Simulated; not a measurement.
**GeH₂ (triplet): correlated methods under varied settings at scale of all distances = 0.895**

What do other methods and options give for GeH₂ (triplet) at this geometry, and how long do they take?

Method: the settings change from run to run; program: unnamed code, Gaussian basis.

10 further runs of the same task are left out: 8 that didn't finish, 2 set aside as unsound or not needed.

### 1 The geometry

The geometry derives from a PBE0/def2-TZVP stationary point (not a proven minimum). All distances are scaled together. No spin-orbit coupling is included. 

3 atoms, charge 0, spin multiplicity 3.

Atoms are counted from 1 here; the program's logs count them from 0.

Bond lengths: Ge1–H2 1.379 Å, Ge1–H3 1.379 Å. Angles: H2–Ge1–H3 120.0°.

As a file:

```
Ge    0.00000   -0.01860    0.00000
H     0.00000    0.67038   -1.19429
H     0.00000    0.67038    1.19429
```

### 2 MP2 on ROHF/cc-pVDZ

The input, in.yaml:

```yaml
crystal:
  periodic: [false, false, false]
  atoms:
    - {symbol: Ge, position_ang: [0.000000, -0.018604, 0.000000]}
    - {symbol: H, position_ang: [0.000000, 0.670384, -1.194289]}
    - {symbol: H, position_ang: [0.000000, 0.670384, 1.194289]}
basis:
  gaussian: {orbitals: cc-pVDZ, fitting: {mean_field: def2-universal-jkfit}}
magnetization: {spin_polarized: false, initial_magnetization: 2}
correlation: {method: mp2, electrons: all}
output: {forces: true}
```

The run is started by

```sh
> dft run in.yaml --threads 1 --pin off --events-out ev --progress --plain --max-ram 2393MiB
```

The log of the run:

```text
Functional definition: HF
  name "HF"
  cite "Fock, Z. Phys. 61, 126 (1930) doi:10.1007/BF01340294"
  parent pbe
  exchange = exact_x
  correlation = 0
302 factors; integrals over basis functions are off by at most 2.7e-1 eV
mean field evaluation 1: about -56501.3527 eV, gradient 7.8e0 eV
mean field evaluation 2: about -56501.8746 eV, gradient 2.2e0 eV
mean field evaluation 4: about -56501.9353 eV, gradient 1.4e-1 eV
mean field -56501.93565177 eV, -2076.4078368149 hartree, gradient 2.0e-6 eV, S^2 2.000000; 0 other end points of the search recorded, 0 dependent functions left out
mean field evaluation 8: about -56501.4035 eV, gradient 6.6e0 eV
reference -56501.93565177 eV, -2076.4078368149 hartree; 18, 16 occupied and 19, 21 virtual orbitals, 302 factors
second order -2.64994398 eV of doubles, -0.04066572 eV of singles
the calculation of the forces begins
Total energy: -56504.62626147 eV, -2076.5067148978 hartree
Atom 0 at     0.000000    -0.018604     0.000000 Å, force     0.000000    -3.514087     0.000000 eV/Å
Atom 1 at     0.000000     0.670384    -1.194289 Å, force    -0.000000     1.757043    -3.220203 eV/Å
Atom 2 at     0.000000     0.670384     1.194289 Å, force    -0.000000     1.757043     3.220203 eV/Å
Dipole moment:    -0.000000     0.016336     0.000000 e Å
```

It took 0.39 s on 1 thread of Arm Neoverse V1, shared host.

### 3 MRCISD+Q(4,5)/cc-pVDZ

The input, in.yaml:

```yaml
crystal:
  periodic: [false, false, false]
  atoms:
    - {symbol: Ge, position_ang: [0.000000, -0.018604, 0.000000]}
    - {symbol: H, position_ang: [0.000000, 0.670384, -1.194289]}
    - {symbol: H, position_ang: [0.000000, 0.670384, 1.194289]}
basis:
  gaussian: {orbitals: cc-pVDZ}
magnetization: {spin_polarized: false, initial_magnetization: 2}
correlation: {method: fic_mrcisd_q, electrons: outside_noble_gas, active_space: {window: {electrons: 4, orbitals: 5}}}
```

Same command.

The log of the run, shortened:

```text
Functional definition: HF
  name "HF"
  cite "Fock, Z. Phys. 61, 126 (1930) doi:10.1007/BF01340294"
  parent pbe
[...]
413 factors; integrals over basis functions are off by at most 1.0e-3 eV
[...]
mean field -56501.93701713 eV, -2076.4078869911 hartree, gradient 2.8e-6 eV, S^2 2.000000; 0 other end points of the search recorded, 0 dependent functions left out
reference -56501.93701713 eV, -2076.4078869911 hartree; 18, 16 occupied and 19, 21 virtual orbitals, 413 factors
state -56502.45831512 eV, -2076.4270443389 hartree
contracted CI cycle   1: correlation 0.00000000 eV, 0.0000000000 hartree, residual 1.01e1 eV
contracted CI cycle   2: correlation -1.80094674 eV, -0.0661835720 hartree, residual 2.02e0 eV
contracted CI cycle   3: correlation -1.88343274 eV, -0.0692148766 hartree, residual 6.43e-1 eV
contracted CI cycle   4: correlation -1.89153008 eV, -0.0695124483 hartree, residual 2.21e-1 eV
contracted CI cycle   5: correlation -1.89244010 eV, -0.0695458909 hartree, residual 7.74e-2 eV
contracted CI cycle   6: correlation -1.89254763 eV, -0.0695498424 hartree, residual 2.76e-2 eV
contracted CI cycle   7: correlation -1.89255977 eV, -0.0695502887 hartree, residual 8.92e-3 eV
contracted CI cycle   8: correlation -1.89256113 eV, -0.0695503386 hartree, residual 2.64e-3 eV
contracted CI cycle   9: correlation -1.89256125 eV, -0.0695503432 hartree, residual 8.77e-4 eV
state -56502.45831512 eV, -2076.4270443389 hartree; corrected -56504.43290335 eV, -2076.4996091178 hartree
Total energy: -56504.43290335 eV, -2076.4996091178 hartree
```

Run time: 1.5 s. Hardware: 1 thread of Arm Neoverse V1, shared host.

From the report: 48 determinants; active occupations 1.98, 1.00, 1.00, 0.02, 0.01.

### 4 MRCISD+Q(4,3)/cc-pVDZ

in.yaml, as its differences from that of step 3:

```diff
@@ -9,2 +9,3 @@
 magnetization: {spin_polarized: false, initial_magnetization: 2}
-correlation: {method: fic_mrcisd_q, electrons: outside_noble_gas, active_space: {window: {electrons: 4, orbitals: 5}}}
+hamiltonian: {pseudopotentials: {relativity: scalar}}
+correlation: {method: fic_mrcisd_q, electrons: valence, active_space: {window: {electrons: 4, orbitals: 3}}}
```

Same command.

The log of the run, shortened:

```text
Functional definition: HF
  name "HF"
  cite "Fock, Z. Phys. 61, 126 (1930) doi:10.1007/BF01340294"
  parent pbe
[...]
413 factors; integrals over basis functions are off by at most 1.0e-3 eV
[...]
mean field -56967.69434400 eV, -2093.5241530518 hartree, gradient 1.3e-6 eV, S^2 2.000000; 0 other end points of the search recorded, 0 dependent functions left out
reference -56967.69434400 eV, -2093.5241530518 hartree; 18, 16 occupied and 19, 21 virtual orbitals, 413 factors
state -56967.69434400 eV, -2093.5241530518 hartree
contracted CI cycle   1: correlation 0.00000000 eV, 0.0000000000 hartree, residual 1.38e1 eV
contracted CI cycle   2: correlation -2.75926028 eV, -0.1014009451 hartree, residual 2.77e0 eV
contracted CI cycle   3: correlation -2.87041187 eV, -0.1054856906 hartree, residual 7.24e-1 eV
contracted CI cycle   4: correlation -2.87977846 eV, -0.1058299065 hartree, residual 1.92e-1 eV
contracted CI cycle   5: correlation -2.88049988 eV, -0.1058564181 hartree, residual 4.99e-2 eV
contracted CI cycle   6: correlation -2.88055343 eV, -0.1058583860 hartree, residual 1.35e-2 eV
contracted CI cycle   7: correlation -2.88055718 eV, -0.1058585237 hartree, residual 4.06e-3 eV
contracted CI cycle   8: correlation -2.88055750 eV, -0.1058585358 hartree, residual 1.24e-3 eV
state -56967.69434400 eV, -2093.5241530518 hartree; corrected -56970.74032667 eV, -2093.6360908504 hartree
WARN: 1 active orbitals are nearly empty or full. The corrections depend on them more than the energy does, and are more stable in an active space without them
Total energy: -56970.74032667 eV, -2093.6360908504 hartree
Relativity: scalar
```

Wall time 0.96 s (1 thread of Arm Neoverse V1, shared host).

From the report: 2 determinants; active occupations 2.00, 1.00, 1.00. The report marks this result as in doubt.

### 5 NEVPT4(SD)(2,4)/cc-pVDZ

in.yaml, as its differences from that of step 4:

```diff
@@ -9,3 +9,3 @@
 magnetization: {spin_polarized: false, initial_magnetization: 2}
-hamiltonian: {pseudopotentials: {relativity: scalar}}
-correlation: {method: fic_mrcisd_q, electrons: valence, active_space: {window: {electrons: 4, orbitals: 3}}}
+correlation: {method: fic_nevpt4_sd, electrons: outside_noble_gas, active_space: {window: {electrons: 2, orbitals: 4}}}
+scf: {lower_state_search: full}
```

The command is unchanged.

The log of the run:

```text
Functional definition: HF
  name "HF"
  cite "Fock, Z. Phys. 61, 126 (1930) doi:10.1007/BF01340294"
  parent pbe
  exchange = exact_x
  correlation = 0
413 factors; integrals over basis functions are off by at most 1.0e-3 eV
mean field evaluation 1: about -56501.3518 eV, gradient 7.8e0 eV
mean field evaluation 2: about -56501.3536 eV, gradient 7.8e0 eV
mean field evaluation 4: about -56501.9329 eV, gradient 6.6e-1 eV
mean field evaluation 8: about -56501.9370 eV, gradient 9.2e-6 eV
mean field evaluation 16: about -56479.5583 eV, gradient 2.4e1 eV
mean field evaluation 32: about -56501.9370 eV, gradient 2.4e-4 eV
mean field -56501.93701713 eV, -2076.4078869911 hartree, gradient 2.8e-6 eV, S^2 2.000000; 4 other end points of the search recorded, 0 dependent functions left out
reference -56501.93701713 eV, -2076.4078869911 hartree; 18, 16 occupied and 19, 21 virtual orbitals, 413 factors
state -56502.02037259 eV, -2076.4109502477 hartree
state -56502.02037259 eV, -2076.4109502477 hartree; corrected -56504.37619618 eV, -2076.4975251679 hartree
Total energy: -56504.37619618 eV, -2076.4975251679 hartree
```

Wall time 1.5 s (1 thread of Arm Neoverse V1, shared host).

From the report: 8 determinants; active occupations 1.00, 1.00, 0.00, 0.00.

### 6 MRCISD+Q(relaxed)(4,4)/cc-pVDZ

in.yaml, as its differences from that of step 5:

```diff
@@ -9,3 +9,2 @@
 magnetization: {spin_polarized: false, initial_magnetization: 2}
-correlation: {method: fic_nevpt4_sd, electrons: outside_noble_gas, active_space: {window: {electrons: 2, orbitals: 4}}}
-scf: {lower_state_search: full}
+correlation: {method: fic_mrcisd_q_relaxed, electrons: valence, active_space: {window: {electrons: 4, orbitals: 4}}}
```

Launched as before.

The log of the run, shortened:

```text
Functional definition: HF
  name "HF"
  cite "Fock, Z. Phys. 61, 126 (1930) doi:10.1007/BF01340294"
  parent pbe
[...]
413 factors; integrals over basis functions are off by at most 1.0e-3 eV
[...]
mean field -56501.93701713 eV, -2076.4078869911 hartree, gradient 2.8e-6 eV, S^2 2.000000; 0 other end points of the search recorded, 0 dependent functions left out
reference -56501.93701713 eV, -2076.4078869911 hartree; 18, 16 occupied and 19, 21 virtual orbitals, 413 factors
state -56502.29476297 eV, -2076.4210339084 hartree
contracted CI cycle   1: correlation 0.00000000 eV, 0.0000000000 hartree, residual 1.31e1 eV
contracted CI cycle   2: correlation -2.42534822 eV, -0.0891299030 hartree, residual 2.89e0 eV
contracted CI cycle   3: correlation -2.54700728 eV, -0.0936007911 hartree, residual 7.33e-1 eV
contracted CI cycle   4: correlation -2.55689479 eV, -0.0939641505 hartree, residual 2.12e-1 eV
contracted CI cycle   5: correlation -2.55781096 eV, -0.0939978189 hartree, residual 7.35e-2 eV
contracted CI cycle   6: correlation -2.55794106 eV, -0.0940026003 hartree, residual 3.10e-2 eV
contracted CI cycle   7: correlation -2.55796288 eV, -0.0940034021 hartree, residual 1.27e-2 eV
contracted CI cycle   8: correlation -2.55796651 eV, -0.0940035353 hartree, residual 5.97e-3 eV
contracted CI cycle   9: correlation -2.55796725 eV, -0.0940035627 hartree, residual 2.12e-3 eV
contracted CI cycle  10: correlation -2.55796734 eV, -0.0940035659 hartree, residual 6.42e-4 eV
state -56502.29476297 eV, -2076.4210339084 hartree; corrected -56504.98130694 eV, -2076.5197625782 hartree
Total energy: -56504.98130694 eV, -2076.5197625782 hartree
```

Run time: 1.5 s. Hardware: 1 thread of Arm Neoverse V1, shared host.

From the report: 18 determinants; active occupations 1.98, 1.00, 1.00, 0.02.

### 7 CASSCF(4,7)/6-31G*

The input, in.yaml:

```yaml
crystal:
  periodic: [false, false, false]
  atoms:
    - {symbol: Ge, position_ang: [0.000000, -0.018604, 0.000000]}
    - {symbol: H, position_ang: [0.000000, 0.670384, -1.194289]}
    - {symbol: H, position_ang: [0.000000, 0.670384, 1.194289]}
basis:
  gaussian: {orbitals: "6-31G*"}
magnetization: {spin_polarized: false, initial_magnetization: 2}
correlation: {active_space: {window: {electrons: 4, orbitals: 7}, states: [{multiplicity: 3, weights: [1, 1, 0.5, 1]}, {multiplicity: 5, weights: [1]}]}}
scf: {lower_state_search: light}
```

Launched as before.

The log of the run:

```text
Functional definition: HF
  name "HF"
  cite "Fock, Z. Phys. 61, 126 (1930) doi:10.1007/BF01340294"
  parent pbe
  exchange = exact_x
  correlation = 0
627 factors; integrals over basis functions are off by at most 8.2e-8 eV
mean field evaluation 1: about -56494.2547 eV, gradient 7.9e0 eV
mean field evaluation 2: about -56494.2671 eV, gradient 8.0e0 eV
mean field evaluation 4: about -56494.8543 eV, gradient 1.8e0 eV
mean field evaluation 8: about -56494.8626 eV, gradient 5.5e-4 eV
mean field -56494.86258192 eV, -2076.1479062923 hartree, gradient 7.3e-6 eV, S^2 2.000000; 0 other end points of the search recorded, 0 dependent functions left out
reference -56494.86258192 eV, -2076.1479062923 hartree; 18, 16 occupied and 21, 23 virtual orbitals, 627 factors
state -56495.14346302 eV, -2076.1582284824 hartree
state -56489.09483633 eV, -2075.9359455515 hartree
state -56488.87493547 eV, -2075.9278643438 hartree
state -56488.66272974 eV, -2075.9200659272 hartree
state -56485.00426627 eV, -2075.7856198743 hartree
Total energy: -56489.40950291 eV, -2075.9475093349 hartree
```

It took 3.3 s on 1 thread of Arm Neoverse V1, shared host.

From the report: 441 determinants; active occupations (of the averaged states) 1.75, 1.00, 0.47, 0.40, 0.22, 0.16, 0.01.

### 8 CCSDT(Q)/B/cc-pVDZ

The input, in.yaml:

```yaml
crystal:
  periodic: [false, false, false]
  atoms:
    - {symbol: Ge, position_ang: [0.000000, -0.018604, 0.000000]}
    - {symbol: H, position_ang: [0.000000, 0.670384, -1.194289]}
    - {symbol: H, position_ang: [0.000000, 0.670384, 1.194289]}
basis:
  gaussian: {orbitals: cc-pVDZ}
magnetization: {spin_polarized: true, initial_magnetization: 2}
hamiltonian: {xc: {name: B3LYP}}
correlation: {method: ccsdt_q_b, electrons: outside_noble_gas, diis_vectors: 12}
accuracy: high
```

The command is unchanged.

The log of the run, shortened:

```text
Functional definition: B3LYP
  name "B3LYP"
  cite "Stephens, Devlin, Chabalowski & Frisch, J. Phys. Chem. 98, 11623 (1994) doi:10.1021/j100096a001"
  cite "Becke, Phys. Rev. A 38, 3098 (1988) doi:10.1103/PhysRevA.38.3098"
  cite "Lee, Yang & Parr, Phys. Rev. B 37, 785 (1988) doi:10.1103/PhysRevB.37.785"
  cite "Vosko, Wilk & Nusair, Can. J. Phys. 58, 1200 (1980) doi:10.1139/p80-159"
[...]
721 factors; integrals over basis functions are off by at most 4.4e-9 eV
[...]
mean field -56547.98162760 eV, -2078.0999952158 hartree, gradient 1.4e-8 eV, S^2 2.001391; 0 other end points of the search recorded, 0 dependent functions left out
14 core orbitals not correlated: weight in the atoms' cores, before any rotation towards them, 0.998 or more for the frozen orbitals, at most 0.001 for the correlated occupied ones
reference -56501.64581202 eV, -2076.3971854007 hartree; 4, 2 occupied and 19, 21 virtual orbitals, 721 factors
second order -1.95453442 eV of doubles, -0.12385705 eV of singles
cycle   1  -2.44594803 eV  change   -3.7e-1 eV  update   4.4e-2
[...]
cycle  19  -2.61874574 eV  change  -3.2e-10 eV  update  3.9e-10
perturbative correction -0.00072608 eV, -0.0000266831 hartree
Total energy: -56504.26528385 eV, -2076.4934492148 hartree
```

Run time: 6 s. Hardware: 1 thread of Arm Neoverse V1, shared host.

From the report: ⟨S²⟩ of the determinant 2.001 (pure triplet: 2.00); correlation -2.6195 eV; T1 0.022; largest double amplitude 0.04. The orbitals are Kohn-Sham ones, so correlation energy and T1 don't compare with those on Hartree-Fock orbitals.

### 9 CCSD(T) on ROHF/def2-SVP

The input, in.yaml:

```yaml
crystal:
  periodic: [false, false, false]
  atoms:
    - {symbol: Ge, position_ang: [0.000000, -0.018604, 0.000000]}
    - {symbol: H, position_ang: [0.000000, 0.670384, -1.194289]}
    - {symbol: H, position_ang: [0.000000, 0.670384, 1.194289]}
basis:
  gaussian: {orbitals: def2-SVP}
magnetization: {spin_polarized: false, initial_magnetization: 2}
correlation: {method: ccsd_t, electrons: all}
output: {forces: true}
```

Same command.

The log of the run, shortened:

```text
Functional definition: HF
  name "HF"
  cite "Fock, Z. Phys. 61, 126 (1930) doi:10.1007/BF01340294"
  parent pbe
[...]
422 factors; integrals over basis functions are off by at most 9.1e-4 eV
[...]
mean field -56495.64403554 eV, -2076.1766241833 hartree, gradient 9.4e-7 eV, S^2 2.000000; 0 other end points of the search recorded, 0 dependent functions left out
reference -56495.64403554 eV, -2076.1766241833 hartree; 18, 16 occupied and 24, 26 virtual orbitals, 422 factors
second order -6.61846008 eV of doubles, -0.04110399 eV of singles
cycle   1  -6.39361764 eV  change    2.7e-1 eV  update   6.5e-2
[...]
cycle  10  -6.70215926 eV  change    2.8e-6 eV  update   1.7e-6
perturbative correction -0.18554100 eV, -0.0068185061 hartree
[...]
Total energy: -56502.53173581 eV, -2076.4297424993 hartree
Atom 0 at     0.000000    -0.018604     0.000000 Å, force    -0.000000    -3.645170     0.000000 eV/Å
Atom 1 at     0.000000     0.670384    -1.194289 Å, force     0.000000     1.822585    -3.340643 eV/Å
Atom 2 at     0.000000     0.670384     1.194289 Å, force     0.000000     1.822585     3.340643 eV/Å
Dipole moment:    -0.000000     0.031964    -0.000000 e Å
```

It took 14 s on 1 thread of Arm Neoverse V1, shared host.

From the report: correlation -6.8877 eV; T1 0.009; largest double amplitude 0.04.

### 10 BCCD(T) on ROHF/cc-pVDZ

in.yaml, as its differences from that of step 9:

```diff
@@ -7,5 +7,4 @@
 basis:
-  gaussian: {orbitals: def2-SVP}
+  gaussian: {orbitals: cc-pVDZ, fitting: {mean_field: def2-universal-jkfit}}
 magnetization: {spin_polarized: false, initial_magnetization: 2}
-correlation: {method: ccsd_t, electrons: all}
-output: {forces: true}
+correlation: {method: bccd_t, electrons: all, diis_vectors: 12}
```

Same command.

The log of the run, shortened:

```text
Functional definition: HF
  name "HF"
  cite "Fock, Z. Phys. 61, 126 (1930) doi:10.1007/BF01340294"
  parent pbe
[...]
302 factors; integrals over basis functions are off by at most 2.7e-1 eV
[...]
mean field -56501.93565177 eV, -2076.4078368149 hartree, gradient 2.0e-6 eV, S^2 2.000000; 0 other end points of the search recorded, 0 dependent functions left out
[...]
reference -56501.93565177 eV, -2076.4078368149 hartree; 18, 16 occupied and 19, 21 virtual orbitals, 302 factors
second order -2.64994398 eV of doubles, -0.04066572 eV of singles
cycle   1  -3.03485124 eV  change   -3.4e-1 eV  update   5.0e-2
[...]
cycle   8  -3.19137834 eV  change   -1.8e-5 eV  update   1.3e-5
perturbative correction -0.09011280 eV, -0.0033115842 hartree
Total energy: -56505.21714290 eV, -2076.5284293898 hartree
```

Run time: 2.7 s. Hardware: 1 thread of Arm Neoverse V1, shared host.

From the report: correlation -3.2815 eV; largest double amplitude 0.04.

### 11 The runs in one table

Where basis and cores are those of an earlier FCI/cc-pVDZ run (-56504.4239 eV), and the state is the same kind, the miss against it is given. † marks a result that the program doubts.

```tsv
level	correlated	functions	energy (eV)	from FCI (meV)	time
MP2 on ROHF/cc-pVDZ	all	37	-56504.6263		0.39 s
MRCISD+Q(4,5)/cc-pVDZ	outside noble gas	37	-56504.4329	-9.0	1.5 s
MRCISD+Q(4,3)/cc-pVDZ (relativity set) †	valence	37	-56970.7403		0.96 s
NEVPT4(SD)(2,4)/cc-pVDZ	outside noble gas	37	-56504.3762	47.7	1.5 s
MRCISD+Q(relaxed)(4,4)/cc-pVDZ	valence	37	-56504.9813		1.5 s
CASSCF(4,7)/6-31G* (mean of several states)		39	-56489.4095		3.3 s
CCSDT(Q)/B/cc-pVDZ (on B3LYP orbitals)	outside noble gas	37	-56504.2653	158.6	6 s
CCSD(T) on ROHF/def2-SVP	all	42	-56502.5317		14 s
BCCD(T) on ROHF/cc-pVDZ	all	37	-56505.2171		2.7 s
```

### 12 Summary of results

```
quantity                           value
    runs                               9
quickest     MP2 on ROHF/cc-pVDZ, 0.39 s
 slowest  CCSD(T) on ROHF/def2-SVP, 14 s
```

**Reading.** Total energies in different bases, with other cores or another treatment of relativity can't be set against each other. CCSD(T) on ROHF/def2-SVP took 36 times as long as MP2 on ROHF/cc-pVDZ; the jobs differ in more than the method. Among the correlated runs with a miss given, it spans -9 to +159 meV. Cores frozen from Kohn-Sham orbitals shift the total energy.
